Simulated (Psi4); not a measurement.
**CSeO (carbonyl selenide) at PBE0/def2-TZVP**

What is the vertical ionisation energy of CSeO (carbonyl selenide) at PBE0/def2-TZVP? 

Program for the calculation: Psi4 1.11.

**What was measured.**

From NIST CCCBDB, for the gas: dipole moment 0.75 D.

The runs below are set against these values where they give the same quantity.

## (1) The system as given

CSeO has 3 atoms, charge 0, and is taken as a singlet. SMILES: `O=C=[Se]`. The coordinates come from a PBE0-D4/def2-TZVP relaxation.

Bond lengths: O1–C2 1.149 Å, C2–Se3 1.707 Å. Angles: O1–C2–Se3 180.0°.

## (2) Energy and gradient at PBE0/def2-TZVP

Contents of calc.in:

```
memory 2200 MB

molecule m {
  0 1
  O     -0.819960     0.994920    -0.346520
  C     -0.114120     0.138480    -0.048230
  Se     0.934090    -1.133390     0.394750
  symmetry c1
}

set {
  basis                def2-TZVP
  puream               true
  e_convergence        1e-09
  d_convergence        1e-08
  scf_type             pk
  dft_radial_points    99
  dft_spherical_points 590
}

energy_value, wavefunction = gradient("pbe0", return_wfn=True)
oeprop(wavefunction, "LOWDIN_CHARGES", "MAYER_INDICES", "QUADRUPOLE")
```

Started as:

```bash
$ psi4 calc.in calc.out -n 1
```

calc.out:

```text
[...]
  Running in c1 symmetry.
[...]
  Nuclear repulsion =  135.757233553286994
[...]
  Multiplicity = 1
[...]
  Nalpha       = 24
  Nbeta        = 24
[...]
    Number of basis functions: 110
[...]
   @RKS iter   1: -2513.81955216824008   -2.03219e+00   1.91509e-02 ADIIS/DIIS
[...]
   @RKS iter  11: -2514.53320823388185   -1.09139e-11   5.79064e-09 DIIS
[...]
    Orbital Energies [Eh]
    ---------------------
    Doubly Occupied:
       1A   -454.305241     2A    -58.250617     3A    -52.261798
       4A    -52.259416     5A    -52.259416     6A    -19.300402
       7A    -10.389322     8A     -7.919933     9A     -5.848107
      10A     -5.839155    11A     -5.839155    12A     -2.173516
      13A     -2.169162    14A     -2.169162    15A     -2.161681
      16A     -2.161681    17A     -1.182904    18A     -0.801714
      19A     -0.577585    20A     -0.498511    21A     -0.498511
      22A     -0.475095    23A     -0.296445    24A     -0.296445
[...]
  @RKS Final Energy: -2514.53320823388185
   => Energetics <=
    Nuclear Repulsion Energy =            135.7572335532869943
    One-Electron Energy =               -3767.4566221243712789
    Two-Electron Energy =                1193.1872263659950022
    DFT Exchange-Correlation Energy =     -76.0210460287925258
    Empirical Dispersion Energy =           0.0000000000000000
    VV10 Nonlocal Energy =                  0.0000000000000000
    Total Energy =                      -2514.5332082338818509
[...]
  -Total Gradient:
     Atom            X                  Y                   Z
    ------   -----------------  -----------------  -----------------
       1       -0.000000259893    -0.000000042538    -0.000076683936
       2        0.000000434677     0.000000071147    -0.000002970622
       3       -0.000000174718    -0.000000028597     0.000080166613
[...]
 Multipole Moments:
 ------------------------------------------------------------------------------------
     Multipole            Electronic (a.u.)      Nuclear  (a.u.)        Total (a.u.)
 ------------------------------------------------------------------------------------
 L = 1.  Multiply by 2.5417464519 to convert [e a0] to [Debye]
 Dipole X            :         -0.0000207            0.0000204           -0.0000003
 Dipole Y            :         -0.0000034            0.0000033           -0.0000000
 Dipole Z            :         -7.1956438            6.9137847           -0.2818591
 Magnitude           :                                                    0.2818591
 L = 2.  Multiply by 1.3450342976 to convert [e a0^2] to [Debye ang]
 Quadrupole XX       :        -21.4195100            0.0000000          -21.4195100
 Quadrupole XY       :         -0.0000000            0.0000000           -0.0000000
[...]
```

It took 16 s on 1 thread of Intel Xeon 6975P-C (Granite Rapids), shared host; peak memory 0.94 GiB.

## (3) The doublet cation: the energy at UPBE0/def2-TZVP

Contents of calc.dat:

```
memory 2200 MB

molecule m {
  1 2
  O     -1.54949983     1.88012632    -0.65482790
  C     -0.21565555     0.26168927    -0.09114149
  Se     1.76517428    -2.14179669     0.74596939
  units au
  symmetry c1
}

set reference uks
set puream true
set e_convergence 1e-09
set d_convergence 1e-08
set scf_type pk
set dft_radial_points 99
set dft_spherical_points 590
set maxiter 100

result, w = energy("pbe0/def2-TZVP", return_wfn=True)
oeprop(w, "MULLIKEN_CHARGES", "LOWDIN_CHARGES", "MAYER_INDICES", title="PBE0")
print_variables()
```

Started as:

```bash
$ psi4 -i calc.dat -o calc.out -n 1
```

calc.out:

```text
[...]
  Running in c1 symmetry.
[...]
  Nuclear repulsion =  135.757233535080303
[...]
  Multiplicity = 2
[...]
  Nalpha       = 24
  Nbeta        = 23
[...]
    Number of basis functions: 110
[...]
   @UKS iter   1: -2513.58005791465166   -1.79270e+00   1.80899e-02 ADIIS/DIIS
[...]
   @UKS iter  14: -2514.14579325651221   -1.04592e-11   5.79744e-09 DIIS
[...]
   @S^2 Observed:                7.595271846E-01
[...]
    Orbital Energies [Eh]
    ---------------------
    Alpha Occupied:
       1A   -454.635522     2A    -58.578534     3A    -52.591529
       4A    -52.588940     5A    -52.585812     6A    -19.592825
       7A    -10.663653     8A     -8.248154     9A     -6.177538
      10A     -6.172596    11A     -6.161069    12A     -2.503221
      13A     -2.502072    14A     -2.492275    15A     -2.489575
      16A     -2.487764    17A     -1.456825    18A     -1.116650
      19A     -0.845298    20A     -0.775143    21A     -0.765531
      22A     -0.761935    23A     -0.618048    24A     -0.581087
    Alpha Virtual:
      25A     -0.316069    26A     -0.301149    27A     -0.245061
[...]
  @UKS Final Energy: -2514.14579325651221
   => Energetics <=
    Nuclear Repulsion Energy =            135.7572335350803030
    One-Electron Energy =               -3752.7085346701305753
    Two-Electron Energy =                1178.5834189457766570
    DFT Exchange-Correlation Energy =     -75.7779110672381648
    Empirical Dispersion Energy =           0.0000000000000000
    VV10 Nonlocal Energy =                  0.0000000000000000
    Total Energy =                      -2514.1457932565117517
[...]
 Multipole Moments:
 ------------------------------------------------------------------------------------
     Multipole            Electronic (a.u.)      Nuclear  (a.u.)        Total (a.u.)
 ------------------------------------------------------------------------------------
 L = 1.  Multiply by 2.5417464519 to convert [e a0] to [Debye]
 Dipole X            :         -0.0000192            0.0000204            0.0000012
 Dipole Y            :         -0.0000034            0.0000033           -0.0000001
 Dipole Z            :         -6.9270445            6.9137847           -0.0132598
 Magnitude           :                                                    0.0132598
[...]
  Mulliken Charges: (a.u.)
   Center  Symbol    Alpha    Beta     Spin     Total
       1     O     4.04230  3.84652  0.19578  0.11118
       2     C     2.84377  2.92260 -0.07882  0.23363
       3    SE    17.11393 16.23088  0.88304  0.65519
   Total alpha = 24.00000, Total beta = 23.00000, Total charge =  1.00000
  Lowdin Charges: (a.u.)
   Center  Symbol    Alpha    Beta     Spin     Total
       1     O     3.86191  3.70187  0.16004  0.43622
       2     C     3.21612  3.16880  0.04732 -0.38493
       3    SE    16.92196 16.12933  0.79264  0.94871
[...]
```

Run time: 13 s. Hardware: 1 thread of Intel Xeon 6975P-C (Granite Rapids), shared host; peak memory 0.95 GiB.

## (4) Results

At PBE0/def2-TZVP:

```
                                          quantity           value
                        singlet CSeO: total energy  -2514.53321 Eh
                       singlet CSeO: dipole moment          0.72 D
                         singlet CSeO: HOMO energy        -8.07 eV
                         singlet CSeO: LUMO energy        -1.01 eV
                       singlet CSeO: HOMO–LUMO gap         7.05 eV
            singlet CSeO: largest force on an atom      0.004 eV/Å
                      doublet cation: total energy  -2514.14579 Eh
doublet cation: HOMO energy (highest over α and β)       -15.47 eV
 doublet cation: LUMO energy (lowest over α and β)       -13.00 eV
                              doublet cation: ⟨S²⟩           0.760
vertical ionisation energy (to the doublet cation)       10.542 eV
```

What this shows: Removing an electron at fixed nuclei costs 10.54 eV (1017 kJ/mol). The negative HOMO energy of the first species, 8.07 eV, lies 2.48 eV below that difference. At PBE0/def2-TZVP: Experiment gives 0.75 D for the dipole moment (NIST CCCBDB), so the computed value is 0.03 D (4 %) too low. Mulliken charges (doublet cation) run from +0.11 on O1 to +0.66 on Se3.
